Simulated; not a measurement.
# NaBr (singlet): wB97M-V, B2PLYP over a scan of the distance Br1–Na2, cc-pVDZ

How well do these functionals follow the top wave-function level for NaBr (singlet) over a scan of the distance Br1–Na2?

Computed with an electronic-structure code, Gaussian basis. Level: cc-pVDZ, all electrons in the functionals, frozen cores in the correlation of double hybrids and RPA.

To be run: wB97M-V, B2PLYP, at 1.969 Å; 2.255 Å; 2.507 Å; 2.790 Å; 3.129 Å; 3.530 Å; 4.043 Å; 4.543 Å; 5.442 Å; 6.887 Å; 8.528 Å.

54 further runs of the same task are left out: 33 for a known fault of the program, 19 that didn't finish, 2 set aside as unsound or not needed. Runs told in other sessions of the task aren't counted.

## 1. The geometry

The geometry derives from a PBE0/def2-TZVP stationary point (not a proven minimum). One bond is set to the value named and the two fragments are kept rigid. No spin-orbit coupling is included. The filled d shell of Br may be among the frozen orbitals whatever the setting's name suggests.

2 atoms, charge 0, spin multiplicity 1.

Atoms are counted from 1 here; the program's logs count them from 0.

Bond lengths: Br1–Na2 2.507 Å.

As a file:

| atom | x (Å) | y (Å) | z (Å) |
| --- | --- | --- | --- |
| Br1 | 0.00000 | 0.00000 | 0.00000 |
| Na2 | 0.00000 | 0.00000 | 2.50680 |

No dispersion term is added; wB97M-V holds VV10 nonlocal correlation.

The geometry shown and the zero of energy belong to the point 2.507 Å. The yardstick, RCCSDTQ, and other wave-function levels (R restricted, U unrestricted, valence and pair active spaces) come from earlier runs.

## 2. wB97M-V, 1.969 Å

Contents of in.yaml:

```yaml
crystal:
  periodic: [false, false, false]
  atoms:
    - {symbol: Br, position_ang: [0.000000, 0.000000, 0.000000]}
    - {symbol: Na, position_ang: [0.000000, 0.000000, 1.969000]}
basis:
  gaussian: {orbitals: cc-pVDZ}
hamiltonian: {xc: {name: wB97M-V}}
output: {orbitals: {seedname: orbitals}}
```

The run is started by

```bash
> dft run in.yaml --threads 1 --pin off --events-out ev --progress --plain --max-ram 2393MiB
```

Output (excerpt; [...] marks lines left out):

```text
Functional definition: wB97M-V
  name "wB97M-V"
  cite "Mardirossian & Head-Gordon, J. Chem. Phys. 144, 214110 (2016) doi:10.1063/1.4952647"
  cite "Becke, J. Chem. Phys. 107, 8554 (1997) doi:10.1063/1.475007"
  cite "Vydrov & Van Voorhis, J. Chem. Phys. 133, 244103 (2010) doi:10.1063/1.3521275"
  # Of w^i u^j: cxij and so on, Table III.
[...]
  gx(w, u) = 1 - cx + cx01*u + cx10*w
  gss(w, u) = css00 + css04*u^4 + css10*w + css20*w^2 + css43*w^4*u^3
  gos(w, u) = cos00 + cos10*w + (cos20 + cos21*u)*w^2 + (cos60 + cos61*u)*w^6
[...]
      + integral(e_c_pw_mod_opposite_spin*gos(b97_w_opposite, b97_u_opposite)) + vv10(b, c)
485 factors; integrals over basis functions are off by at most 2.8e-4 eV
140 factors; integrals over basis functions are off by at most 1.2e-4 eV
[...]
mean field -74457.71312312 eV, -2736.2704880239 hartree, gradient 3.7e-5 eV, S^2 0.000000; 0 other end points of the search recorded, 0 dependent functions left out
reference -74457.71320440 eV, -2736.2704910111 hartree; 23, 23 occupied and 22, 22 virtual orbitals, 485 factors
Total energy: -74457.71320440 eV, -2736.2704910111 hartree
```

It took 3.9 s on 1 thread of INTEL XEON PLATINUM 8581C at 2.10GHz, shared host.

## 3. wB97M-V, 2.255 Å

Changes to in.yaml since step 2:

```diff
@@ -4,3 +4,3 @@
     - {symbol: Br, position_ang: [0.000000, 0.000000, 0.000000]}
-    - {symbol: Na, position_ang: [0.000000, 0.000000, 1.969000]}
+    - {symbol: Na, position_ang: [0.000000, 0.000000, 2.255000]}
 basis:
```

Same command.

Output (excerpt; [...] marks lines left out):

```text
Functional definition: wB97M-V
  name "wB97M-V"
  cite "Mardirossian & Head-Gordon, J. Chem. Phys. 144, 214110 (2016) doi:10.1063/1.4952647"
  cite "Becke, J. Chem. Phys. 107, 8554 (1997) doi:10.1063/1.475007"
  cite "Vydrov & Van Voorhis, J. Chem. Phys. 133, 244103 (2010) doi:10.1063/1.3521275"
  # Of w^i u^j: cxij and so on, Table III.
[...]
  gx(w, u) = 1 - cx + cx01*u + cx10*w
  gss(w, u) = css00 + css04*u^4 + css10*w + css20*w^2 + css43*w^4*u^3
  gos(w, u) = cos00 + cos10*w + (cos20 + cos21*u)*w^2 + (cos60 + cos61*u)*w^6
[...]
      + integral(e_c_pw_mod_opposite_spin*gos(b97_w_opposite, b97_u_opposite)) + vv10(b, c)
483 factors; integrals over basis functions are off by at most 2.5e-4 eV
141 factors; integrals over basis functions are off by at most 1.5e-4 eV
[...]
mean field -74459.24973580 eV, -2736.3269574986 hartree, gradient 3.7e-5 eV, S^2 0.000000; 0 other end points of the search recorded, 0 dependent functions left out
reference -74459.24981553 eV, -2736.3269604285 hartree; 23, 23 occupied and 22, 22 virtual orbitals, 483 factors
Total energy: -74459.24981553 eV, -2736.3269604285 hartree
```

Run time: 3.5 s. Hardware: 1 thread of INTEL XEON PLATINUM 8581C at 2.10GHz, shared host.

## 4. wB97M-V, 2.507 Å

Changes to in.yaml since step 3:

```diff
@@ -4,3 +4,3 @@
     - {symbol: Br, position_ang: [0.000000, 0.000000, 0.000000]}
-    - {symbol: Na, position_ang: [0.000000, 0.000000, 2.255000]}
+    - {symbol: Na, position_ang: [0.000000, 0.000000, 2.506800]}
 basis:
```

Launched as before.

Output (excerpt; [...] marks lines left out):

```text
Functional definition: wB97M-V
  name "wB97M-V"
  cite "Mardirossian & Head-Gordon, J. Chem. Phys. 144, 214110 (2016) doi:10.1063/1.4952647"
  cite "Becke, J. Chem. Phys. 107, 8554 (1997) doi:10.1063/1.475007"
  cite "Vydrov & Van Voorhis, J. Chem. Phys. 133, 244103 (2010) doi:10.1063/1.3521275"
  # Of w^i u^j: cxij and so on, Table III.
[...]
  gx(w, u) = 1 - cx + cx01*u + cx10*w
  gss(w, u) = css00 + css04*u^4 + css10*w + css20*w^2 + css43*w^4*u^3
  gos(w, u) = cos00 + cos10*w + (cos20 + cos21*u)*w^2 + (cos60 + cos61*u)*w^6
[...]
      + integral(e_c_pw_mod_opposite_spin*gos(b97_w_opposite, b97_u_opposite)) + vv10(b, c)
482 factors; integrals over basis functions are off by at most 2.3e-4 eV
141 factors; integrals over basis functions are off by at most 1.5e-4 eV
[...]
mean field -74459.51765111 eV, -2736.3368032046 hartree, gradient 4.2e-5 eV, S^2 0.000000; 0 other end points of the search recorded, 0 dependent functions left out
reference -74459.51772656 eV, -2736.3368059774 hartree; 23, 23 occupied and 22, 22 virtual orbitals, 482 factors
Total energy: -74459.51772656 eV, -2736.3368059774 hartree
```

It took 3.3 s on 1 thread of INTEL XEON PLATINUM 8581C at 2.10GHz, shared host.

## 5. wB97M-V, 2.790 Å

Changes to in.yaml since step 4:

```diff
@@ -4,3 +4,3 @@
     - {symbol: Br, position_ang: [0.000000, 0.000000, 0.000000]}
-    - {symbol: Na, position_ang: [0.000000, 0.000000, 2.506800]}
+    - {symbol: Na, position_ang: [0.000000, 0.000000, 2.790000]}
 basis:
```

Launched as before.

Output (excerpt; [...] marks lines left out):

```text
Functional definition: wB97M-V
  name "wB97M-V"
  cite "Mardirossian & Head-Gordon, J. Chem. Phys. 144, 214110 (2016) doi:10.1063/1.4952647"
  cite "Becke, J. Chem. Phys. 107, 8554 (1997) doi:10.1063/1.475007"
  cite "Vydrov & Van Voorhis, J. Chem. Phys. 133, 244103 (2010) doi:10.1063/1.3521275"
  # Of w^i u^j: cxij and so on, Table III.
[...]
  gx(w, u) = 1 - cx + cx01*u + cx10*w
  gss(w, u) = css00 + css04*u^4 + css10*w + css20*w^2 + css43*w^4*u^3
  gos(w, u) = cos00 + cos10*w + (cos20 + cos21*u)*w^2 + (cos60 + cos61*u)*w^6
[...]
      + integral(e_c_pw_mod_opposite_spin*gos(b97_w_opposite, b97_u_opposite)) + vv10(b, c)
482 factors; integrals over basis functions are off by at most 2.8e-4 eV
141 factors; integrals over basis functions are off by at most 1.6e-4 eV
[...]
mean field -74459.35449430 eV, -2736.3308073022 hartree, gradient 5.0e-5 eV, S^2 0.000000; 0 other end points of the search recorded, 0 dependent functions left out
reference -74459.35456678 eV, -2736.3308099657 hartree; 23, 23 occupied and 22, 22 virtual orbitals, 482 factors
Total energy: -74459.35456678 eV, -2736.3308099657 hartree
```

Wall time 3.3 s (1 thread of INTEL XEON PLATINUM 8581C at 2.10GHz, shared host).

From 2.507 Å: +0.163 eV.

## 6. wB97M-V, 3.129 Å

Contents of in.yaml:

```yaml
crystal:
  periodic: [false, false, false]
  atoms:
    - {symbol: Br, position_ang: [0.000000, 0.000000, 0.000000]}
    - {symbol: Na, position_ang: [0.000000, 0.000000, 3.129000]}
basis:
  gaussian: {orbitals: cc-pVDZ}
hamiltonian: {xc: {name: wB97M-V}}
output: {forces: true, orbitals: {seedname: orbitals}}
```

Launched as before.

Output (excerpt; [...] marks lines left out):

```text
Functional definition: wB97M-V
  name "wB97M-V"
  cite "Mardirossian & Head-Gordon, J. Chem. Phys. 144, 214110 (2016) doi:10.1063/1.4952647"
  cite "Becke, J. Chem. Phys. 107, 8554 (1997) doi:10.1063/1.475007"
  cite "Vydrov & Van Voorhis, J. Chem. Phys. 133, 244103 (2010) doi:10.1063/1.3521275"
  # Of w^i u^j: cxij and so on, Table III.
[...]
  gx(w, u) = 1 - cx + cx01*u + cx10*w
  gss(w, u) = css00 + css04*u^4 + css10*w + css20*w^2 + css43*w^4*u^3
  gos(w, u) = cos00 + cos10*w + (cos20 + cos21*u)*w^2 + (cos60 + cos61*u)*w^6
[...]
      + integral(e_c_pw_mod_opposite_spin*gos(b97_w_opposite, b97_u_opposite)) + vv10(b, c)
482 factors; integrals over basis functions are off by at most 2.9e-4 eV
141 factors; integrals over basis functions are off by at most 1.5e-4 eV
[...]
mean field -74458.92806829 eV, -2736.3151364355 hartree, gradient 6.6e-5 eV, S^2 0.000000; 0 other end points of the search recorded, 0 dependent functions left out
[...]
reference -74458.92813807 eV, -2736.3151389999 hartree; 23, 23 occupied and 22, 22 virtual orbitals, 482 factors
Total energy: -74458.92813807 eV, -2736.3151389999 hartree
Atom 0 at     0.000000     0.000000     0.000000 Å, force     0.000000    -0.000000     1.397989 eV/Å
Atom 1 at     0.000000     0.000000     3.129000 Å, force    -0.000000     0.000000    -1.397989 eV/Å
Dipole moment:     0.000000    -0.000000     2.346303 e Å
```

Wall time 4 s (1 thread of INTEL XEON PLATINUM 8581C at 2.10GHz, shared host).

From 2.507 Å: +0.590 eV.

## 7. wB97M-V, 3.530 Å

Contents of in.yaml:

```yaml
crystal:
  periodic: [false, false, false]
  atoms:
    - {symbol: Br, position_ang: [0.000000, 0.000000, 0.000000]}
    - {symbol: Na, position_ang: [0.000000, 0.000000, 3.530000]}
basis:
  gaussian: {orbitals: cc-pVDZ}
hamiltonian: {xc: {name: wB97M-V}}
output: {orbitals: {seedname: orbitals}}
```

Launched as before.

Output (excerpt; [...] marks lines left out):

```text
Functional definition: wB97M-V
  name "wB97M-V"
  cite "Mardirossian & Head-Gordon, J. Chem. Phys. 144, 214110 (2016) doi:10.1063/1.4952647"
  cite "Becke, J. Chem. Phys. 107, 8554 (1997) doi:10.1063/1.475007"
  cite "Vydrov & Van Voorhis, J. Chem. Phys. 133, 244103 (2010) doi:10.1063/1.3521275"
  # Of w^i u^j: cxij and so on, Table III.
[...]
  gx(w, u) = 1 - cx + cx01*u + cx10*w
  gss(w, u) = css00 + css04*u^4 + css10*w + css20*w^2 + css43*w^4*u^3
  gos(w, u) = cos00 + cos10*w + (cos20 + cos21*u)*w^2 + (cos60 + cos61*u)*w^6
[...]
      + integral(e_c_pw_mod_opposite_spin*gos(b97_w_opposite, b97_u_opposite)) + vv10(b, c)
482 factors; integrals over basis functions are off by at most 3.5e-4 eV
141 factors; integrals over basis functions are off by at most 1.5e-4 eV
[...]
mean field -74458.36106944 eV, -2736.2942996123 hartree, gradient 1.5e-5 eV, S^2 0.000000; 0 other end points of the search recorded, 0 dependent functions left out
reference -74458.36113575 eV, -2736.2943020488 hartree; 23, 23 occupied and 22, 22 virtual orbitals, 482 factors
Total energy: -74458.36113575 eV, -2736.2943020488 hartree
```

Wall time 3.4 s (1 thread of INTEL XEON PLATINUM 8581C at 2.10GHz, shared host).

From 2.507 Å: +1.157 eV.

## 8. wB97M-V, 4.043 Å

Contents of in.yaml:

```yaml
crystal:
  periodic: [false, false, false]
  atoms:
    - {symbol: Br, position_ang: [0.000000, 0.000000, 0.000000]}
    - {symbol: Na, position_ang: [0.000000, 0.000000, 4.043000]}
basis:
  gaussian: {orbitals: cc-pVDZ}
hamiltonian: {xc: {name: wB97M-V}}
output: {forces: true, orbitals: {seedname: orbitals}}
```

Same command.

Output (excerpt; [...] marks lines left out):

```text
Functional definition: wB97M-V
  name "wB97M-V"
  cite "Mardirossian & Head-Gordon, J. Chem. Phys. 144, 214110 (2016) doi:10.1063/1.4952647"
  cite "Becke, J. Chem. Phys. 107, 8554 (1997) doi:10.1063/1.475007"
  cite "Vydrov & Van Voorhis, J. Chem. Phys. 133, 244103 (2010) doi:10.1063/1.3521275"
  # Of w^i u^j: cxij and so on, Table III.
[...]
  gx(w, u) = 1 - cx + cx01*u + cx10*w
  gss(w, u) = css00 + css04*u^4 + css10*w + css20*w^2 + css43*w^4*u^3
  gos(w, u) = cos00 + cos10*w + (cos20 + cos21*u)*w^2 + (cos60 + cos61*u)*w^6
[...]
      + integral(e_c_pw_mod_opposite_spin*gos(b97_w_opposite, b97_u_opposite)) + vv10(b, c)
482 factors; integrals over basis functions are off by at most 3.8e-4 eV
141 factors; integrals over basis functions are off by at most 1.5e-4 eV
[...]
mean field -74457.69983173 eV, -2736.2699995746 hartree, gradient 3.7e-5 eV, S^2 0.000000; 0 other end points of the search recorded, 0 dependent functions left out
[...]
reference -74457.69989643 eV, -2736.2700019523 hartree; 23, 23 occupied and 22, 22 virtual orbitals, 482 factors
Total energy: -74457.69989643 eV, -2736.2700019523 hartree
Atom 0 at     0.000000     0.000000     0.000000 Å, force     0.000000    -0.000000     1.180610 eV/Å
Atom 1 at     0.000000     0.000000     4.043000 Å, force     0.000000    -0.000000    -1.180610 eV/Å
Dipole moment:    -0.000000    -0.000000     3.198639 e Å
```

Run time: 4.1 s. Hardware: 1 thread of INTEL XEON PLATINUM 8581C at 2.10GHz, shared host.

From 2.507 Å: +1.818 eV.

## 9. wB97M-V, 4.543 Å

Contents of in.yaml:

```yaml
crystal:
  periodic: [false, false, false]
  atoms:
    - {symbol: Br, position_ang: [0.000000, 0.000000, 0.000000]}
    - {symbol: Na, position_ang: [0.000000, 0.000000, 4.543000]}
basis:
  gaussian: {orbitals: cc-pVDZ}
hamiltonian: {xc: {name: wB97M-V}}
output: {orbitals: {seedname: orbitals}}
```

Launched as before.

Output (excerpt; [...] marks lines left out):

```text
Functional definition: wB97M-V
  name "wB97M-V"
  cite "Mardirossian & Head-Gordon, J. Chem. Phys. 144, 214110 (2016) doi:10.1063/1.4952647"
  cite "Becke, J. Chem. Phys. 107, 8554 (1997) doi:10.1063/1.475007"
  cite "Vydrov & Van Voorhis, J. Chem. Phys. 133, 244103 (2010) doi:10.1063/1.3521275"
  # Of w^i u^j: cxij and so on, Table III.
[...]
  gx(w, u) = 1 - cx + cx01*u + cx10*w
  gss(w, u) = css00 + css04*u^4 + css10*w + css20*w^2 + css43*w^4*u^3
  gos(w, u) = cos00 + cos10*w + (cos20 + cos21*u)*w^2 + (cos60 + cos61*u)*w^6
[...]
      + integral(e_c_pw_mod_opposite_spin*gos(b97_w_opposite, b97_u_opposite)) + vv10(b, c)
482 factors; integrals over basis functions are off by at most 4.2e-4 eV
141 factors; integrals over basis functions are off by at most 1.6e-4 eV
[...]
mean field -74457.16353789 eV, -2736.2502911395 hartree, gradient 4.7e-5 eV, S^2 0.000000; 0 other end points of the search recorded, 0 dependent functions left out
reference -74457.16360493 eV, -2736.2502936029 hartree; 23, 23 occupied and 22, 22 virtual orbitals, 482 factors
Total energy: -74457.16360493 eV, -2736.2502936029 hartree
```

It took 3.8 s on 1 thread of INTEL XEON PLATINUM 8581C at 2.10GHz, shared host.

From 2.507 Å: +2.354 eV.

## 10. wB97M-V, 5.442 Å

Contents of in.yaml:

```yaml
crystal:
  periodic: [false, false, false]
  atoms:
    - {symbol: Br, position_ang: [0.000000, 0.000000, 0.000000]}
    - {symbol: Na, position_ang: [0.000000, 0.000000, 5.442000]}
basis:
  gaussian: {orbitals: cc-pVDZ}
magnetization: {spin_polarized: true, initial_magnetization: 0}
hamiltonian: {xc: {name: wB97M-V}}
output: {forces: true, orbitals: {seedname: orbitals}}
```

The command is unchanged.

Output (excerpt; [...] marks lines left out):

```text
Functional definition: wB97M-V
  name "wB97M-V"
  cite "Mardirossian & Head-Gordon, J. Chem. Phys. 144, 214110 (2016) doi:10.1063/1.4952647"
  cite "Becke, J. Chem. Phys. 107, 8554 (1997) doi:10.1063/1.475007"
  cite "Vydrov & Van Voorhis, J. Chem. Phys. 133, 244103 (2010) doi:10.1063/1.3521275"
  # Of w^i u^j: cxij and so on, Table III.
[...]
  gx(w, u) = 1 - cx + cx01*u + cx10*w
  gss(w, u) = css00 + css04*u^4 + css10*w + css20*w^2 + css43*w^4*u^3
  gos(w, u) = cos00 + cos10*w + (cos20 + cos21*u)*w^2 + (cos60 + cos61*u)*w^6
[...]
      + integral(e_c_pw_mod_opposite_spin*gos(b97_w_opposite, b97_u_opposite)) + vv10(b, c)
482 factors; integrals over basis functions are off by at most 3.1e-4 eV
141 factors; integrals over basis functions are off by at most 1.6e-4 eV
[...]
mean field -74456.46158579 eV, -2736.2244948756 hartree, gradient 2.3e-6 eV, S^2 0.174707; 4 other end points of the search recorded, 0 dependent functions left out
[...]
reference -74456.46163408 eV, -2736.2244966501 hartree; 23, 23 occupied and 22, 22 virtual orbitals, 482 factors
Total energy: -74456.46163408 eV, -2736.2244966501 hartree
Atom 0 at     0.000000     0.000000     0.000000 Å, force    -0.000000     0.000000     0.550134 eV/Å
Atom 1 at     0.000000     0.000000     5.442000 Å, force     0.000000    -0.000000    -0.550134 eV/Å
Dipole moment:     0.000000     0.000000     4.031592 e Å
```

Run time: 17 s. Hardware: 1 thread of INTEL XEON PLATINUM 8581C at 2.10GHz, shared host; peak memory 0.29 GiB.

From the report: ⟨S²⟩ of the determinant 0.175 (pure singlet: 0.00).

From 2.507 Å: +3.056 eV.

## 11. wB97M-V, 6.887 Å

Changes to in.yaml since step 10:

```diff
@@ -4,3 +4,3 @@
     - {symbol: Br, position_ang: [0.000000, 0.000000, 0.000000]}
-    - {symbol: Na, position_ang: [0.000000, 0.000000, 5.442000]}
+    - {symbol: Na, position_ang: [0.000000, 0.000000, 6.887000]}
 basis:
```

Same command.

Output (excerpt; [...] marks lines left out):

```text
Functional definition: wB97M-V
  name "wB97M-V"
  cite "Mardirossian & Head-Gordon, J. Chem. Phys. 144, 214110 (2016) doi:10.1063/1.4952647"
  cite "Becke, J. Chem. Phys. 107, 8554 (1997) doi:10.1063/1.475007"
  cite "Vydrov & Van Voorhis, J. Chem. Phys. 133, 244103 (2010) doi:10.1063/1.3521275"
  # Of w^i u^j: cxij and so on, Table III.
[...]
  gx(w, u) = 1 - cx + cx01*u + cx10*w
  gss(w, u) = css00 + css04*u^4 + css10*w + css20*w^2 + css43*w^4*u^3
  gos(w, u) = cos00 + cos10*w + (cos20 + cos21*u)*w^2 + (cos60 + cos61*u)*w^6
[...]
      + integral(e_c_pw_mod_opposite_spin*gos(b97_w_opposite, b97_u_opposite)) + vv10(b, c)
484 factors; integrals over basis functions are off by at most 2.4e-4 eV
141 factors; integrals over basis functions are off by at most 1.7e-4 eV
[...]
mean field -74455.97611935 eV, -2736.2066543129 hartree, gradient 2.4e-6 eV, S^2 0.535495; 7 other end points of the search recorded, 0 dependent functions left out
[...]
reference -74455.97616612 eV, -2736.2066560318 hartree; 23, 23 occupied and 22, 22 virtual orbitals, 484 factors
Total energy: -74455.97616612 eV, -2736.2066560318 hartree
Atom 0 at     0.000000     0.000000     0.000000 Å, force     0.000000    -0.000000     0.192236 eV/Å
Atom 1 at     0.000000     0.000000     6.887000 Å, force    -0.000000     0.000000    -0.192236 eV/Å
Dipole moment:    -0.000000    -0.000000     3.193227 e Å
```

Wall time 29 s (1 thread of INTEL XEON PLATINUM 8581C at 2.10GHz, shared host); peak memory 0.29 GiB.

From the report: ⟨S²⟩ of the determinant 0.535 (pure singlet: 0.00). The determinant of wB97M-V (⟨S²⟩ 0.54) is far from a pure spin state, so its energy mixes those of several spin states; that is harmless only where they are near-degenerate.

From 2.507 Å: +3.542 eV.

## 12. wB97M-V, 8.528 Å

Changes to in.yaml since step 11:

```diff
@@ -4,3 +4,3 @@
     - {symbol: Br, position_ang: [0.000000, 0.000000, 0.000000]}
-    - {symbol: Na, position_ang: [0.000000, 0.000000, 6.887000]}
+    - {symbol: Na, position_ang: [0.000000, 0.000000, 8.528000]}
 basis:
```

Same command.

Output (excerpt; [...] marks lines left out):

```text
Functional definition: wB97M-V
  name "wB97M-V"
  cite "Mardirossian & Head-Gordon, J. Chem. Phys. 144, 214110 (2016) doi:10.1063/1.4952647"
  cite "Becke, J. Chem. Phys. 107, 8554 (1997) doi:10.1063/1.475007"
  cite "Vydrov & Van Voorhis, J. Chem. Phys. 133, 244103 (2010) doi:10.1063/1.3521275"
  # Of w^i u^j: cxij and so on, Table III.
[...]
  gx(w, u) = 1 - cx + cx01*u + cx10*w
  gss(w, u) = css00 + css04*u^4 + css10*w + css20*w^2 + css43*w^4*u^3
  gos(w, u) = cos00 + cos10*w + (cos20 + cos21*u)*w^2 + (cos60 + cos61*u)*w^6
[...]
      + integral(e_c_pw_mod_opposite_spin*gos(b97_w_opposite, b97_u_opposite)) + vv10(b, c)
485 factors; integrals over basis functions are off by at most 8.5e-5 eV
141 factors; integrals over basis functions are off by at most 1.7e-4 eV
[...]
mean field -74455.79583710 eV, -2736.2000290623 hartree, gradient 2.3e-9 eV, S^2 0.782765; 5 other end points of the search recorded, 0 dependent functions left out
[...]
reference -74455.79588923 eV, -2736.2000309781 hartree; 23, 23 occupied and 22, 22 virtual orbitals, 485 factors
Total energy: -74455.79588923 eV, -2736.2000309781 hartree
Atom 0 at     0.000000     0.000000     0.000000 Å, force     0.000000     0.000000     0.052911 eV/Å
Atom 1 at     0.000000     0.000000     8.528000 Å, force    -0.000000     0.000000    -0.052911 eV/Å
Dipole moment:     0.000000     0.000000     1.879269 e Å
```

Wall time 35 s (1 thread of INTEL XEON PLATINUM 8581C at 2.10GHz, shared host); peak memory 0.29 GiB.

From the report: ⟨S²⟩ of the determinant 0.783 (pure singlet: 0.00). The determinant of wB97M-V (⟨S²⟩ 0.78) is far from a pure spin state, so its energy mixes those of several spin states; that is harmless only where they are near-degenerate.

From 2.507 Å: +3.722 eV.

## 13. B2PLYP, 1.969 Å

Contents of in.yaml:

```yaml
crystal:
  periodic: [false, false, false]
  atoms:
    - {symbol: Br, position_ang: [0.000000, 0.000000, 0.000000]}
    - {symbol: Na, position_ang: [0.000000, 0.000000, 1.969000]}
basis:
  gaussian: {orbitals: cc-pVDZ}
hamiltonian: {xc: {name: B2PLYP}}
correlation: {electrons: outside_noble_gas}
```

The command is unchanged.

Output (excerpt; [...] marks lines left out):

```text
Functional definition: B2PLYP
  name "B2PLYP"
  cite "Grimme, J. Chem. Phys. 124, 034108 (2006) doi:10.1063/1.2148954"
  cite "Becke, Phys. Rev. A 38, 3098 (1988) doi:10.1103/PhysRevA.38.3098"
  cite "Lee, Yang & Parr, Phys. Rev. B 37, 785 (1988) doi:10.1103/PhysRevB.37.785"
[...]
485 factors; integrals over basis functions are off by at most 2.8e-4 eV
[...]
mean field -74445.85658996 eV, -2735.8347684672 hartree, gradient 4.4e-6 eV, S^2 0.000000; 0 other end points of the search recorded, 0 dependent functions left out
19 core orbitals not correlated: weight in the atoms' cores, before any rotation towards them, 0.994 or more for the frozen orbitals, at most 0.004 for the correlated occupied ones
reference -74445.85673567 eV, -2735.8347738217 hartree; 4, 4 occupied and 22, 22 virtual orbitals, 485 factors
second order -3.95727683 eV of doubles, -0.00000000 eV of singles
Total energy: -74446.92520041 eV, -2735.8740391768 hartree
```

Wall time 1.1 s (1 thread of INTEL XEON PLATINUM 8581C at 2.10GHz, shared host).

(Continued in part 2 of 2.)

Hardware for the timed runs behind this: one thread of Intel Xeon Platinum 8581C. The machines were shared, and the program was a development build.
